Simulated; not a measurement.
**Ag2PdO2 (Immm): one cell, many starting occupations**

DFT+U has many self-consistent solutions. How far apart do the states of Ag2PdO2 (Immm) lie when only the starting occupations change? Cell and atoms stay fixed.

Program: an electronic-structure code. Level of theory: DFT r²SCAN+U (U_eff = 3 eV on Pd d), plane waves, PAW. These are calculated values, not measurements.

### 1 Starting point

Symmetry: Immm, No. 71, orthorhombic system. The conventional cell has a = 3.008 Å, b = 4.555 Å, c = 9.898 Å, α = 90.00°, β = 90.00°, γ = 90.00°. Ag (site symmetry mm2) is surrounded by 2 O at 2.28 Å. Pd (site symmetry mmm) is surrounded by 4 O at 2.03 Å. Around O (site symmetry mm2) lie 2 Pd at 2.03 Å and 2 Ag at 2.28 Å.

Structure file:

```cif
data_structure
_symmetry_space_group_name_H-M 'Immm'
_symmetry_Int_Tables_number 71
_cell_length_a 3.0080
_cell_length_b 4.5552
_cell_length_c 9.8977
_cell_angle_alpha 90.000
_cell_angle_beta 90.000
_cell_angle_gamma 90.000
_cell_volume 135.62
loop_
_atom_site_label
_atom_site_type_symbol
_atom_site_symmetry_multiplicity
_atom_site_Wyckoff_symbol
_atom_site_fract_x
_atom_site_fract_y
_atom_site_fract_z
_atom_site_occupancy
Ag1 Ag 4 i 0.50000 0.50000 0.85758 1
Pd1 Pd 2 a 0.00000 0.00000 0.00000 1
O1 O 4 j 0.50000 0.00000 0.86270 1
```

Magnetic order typed: ferromagnetic.

The runs: from atoms, symmetry kept, no search; natural orbitals of the symmetric run, filled by rank; random orbitals: single harmonics, first filling; random orbitals: fully mixed, first filling; random orbitals: drawn by pairs, first filling; from atoms, default search.

### 2 From atoms, symmetry kept, no search

File input.yaml:

```yaml
crystal:
  lattice:
    - [-1.50401966, 2.27761949, 4.94884889]
    - [1.50401966, -2.27761949, 4.94884889]
    - [1.50401966, 2.27761949, -4.94884889]
  atoms:
    - { symbol: Ag, position: [0.35758, 0.35758, 0.0] }
    - { symbol: Ag, position: [0.64242, 0.64242, 0.0] }
    - { symbol: Pd, position: [0.0, 0.0, 0.0], spin: 2.0 }
    - { symbol: O, position: [0.8627, 0.3627, 0.5] }
    - { symbol: O, position: [0.1373, 0.6373, 0.5] }
basis:
  ecutwfc: 500
  ecutrho_ratio: 4
kpoints:
  mp_grid: { grid: [7, 7, 7] }
hamiltonian:
  xc: r2scan
  hubbard: { sites: [{ site: 2, l: d, u_eff: 3.0 }] }
scf:
  occupations: { method: gaussian, width: 0.05 }
  lower_state_search: "off"
  max_iter: 150
output:
  forces: true
  stress: true
  eigenvalues: true
  populations: true
  hubbard: { sites: [{ site: 2, l: d }] }
magnetization:
  spin_polarized: true
```

Launch:

```
dft run input.yaml --threads 4 --pin off --max-ram 6144MiB --backend cpu --events-out ev --progress --plain --runs-dir out
```

The program printed, shortened:

```text
Warning: RAYON_NUM_THREADS=4 ignored (pool sized by the plan → 4); use --threads N
[...]
Ag: projections on atomic orbitals take those of the free atom [Ar 3d10] 4s2 4p6 4d10 5s1, of charge +0.00 (hamiltonian.pseudopotentials.projection_atoms); the dataset's partial waves leave at most 1.2e-5 of an orbital's norm unspanned inside its sphere
Pd: projections on atomic orbitals take those of the free atom [Ar 3d10] 4s2 4p6 4d10, of charge +0.00 (hamiltonian.pseudopotentials.projection_atoms); the dataset's partial waves leave at most 1.0e-5 of an orbital's norm unspanned inside its sphere
O: projections on atomic orbitals take those of the free atom [He] 2s2 2p4, of charge +0.00 (hamiltonian.pseudopotentials.projection_atoms); the dataset's partial waves leave at most 1.9e-8 of an orbital's norm unspanned inside its sphere
[...]
Pseudopotentials: kind: paw
[...]
WARN: the starting moments were not kept: the SCF closed with an absolute magnetisation of 6.4e-6 μB, where they sum to 2 μB in size (1 site). That is at most 0.1 of that sum. Measured as dr2_m measures the in/out step, that magnetisation stands 8.0e-12 eV from none, at or under the [...]
  P = ⅓ Tr σ = 1.8277 GPa (18.277 kbar)
--- Band table (eV; the first three rows and the last of 128) ---
[...]
Occupation matrices written to <dir>
--- Löwdin populations: 5 sites ---
  site symbol       q [e]    m [muB]
     0     Ag     18.4501    -0.0000
     1     Ag     18.4501    -0.0000
     2     Pd     16.7572     0.0000
     3      O      6.9689     0.0000
     4      O      6.9689     0.0000
  spilling = 0.005951 (of n_electrons = 68.000000)
--- Occupation matrices: 1 shell (run DFT+U table (all-electron-ortho-atomic); ε = 4.14e-4) ---
  Pd2 d_4D: site group D2h (mmm)
  Pd2 d_4D up     Tr n = 4.3795  λ = 0.489 0.907 0.991 0.996 0.997  [xz 1.00 B2g(1.00) | x2-y2 0.83 Ag(1.00) | z2 0.83 Ag(1.00) | xy 1.00 B1g(1.00) | yz 1.00 B3g(1.00)]
  Pd2 d_4D dn     Tr n = 4.3795  λ = 0.489 0.907 0.991 0.996 0.997  [xz 1.00 B2g(1.00) | x2-y2 0.83 Ag(1.00) | z2 0.83 Ag(1.00) | xy 1.00 B1g(1.00) | yz 1.00 B3g(1.00)]
  Tr n, λ and their labels are of the run-group-symmetrised matrices; stabiliser: 16 of 16 elements of G0×{1,Θ} (closed), max defect 1.3e-6 at τ = 8.8e-5
```

It took 31 s on 4 threads of Arm Neoverse V1, shared host; peak memory 0.91 GiB.

End state: a gap on the mesh of 0.25 eV, pressure 1.8 GPa, no moment over 0.05 μB in any sphere, largest force component 0.50 eV/Å, 8 symmetry operations imposed.

The shells' filling, with natural orbitals sorted by occupation:

```tsv
shell	channel	electrons	over 0.8	0.2 to 0.8	under 0.2
Pd 4d (atom 3)	up	4.38	4	1	0
Pd 4d (atom 3)	down	4.38	4	1	0
```

(Part 1 of 4 ends here.)
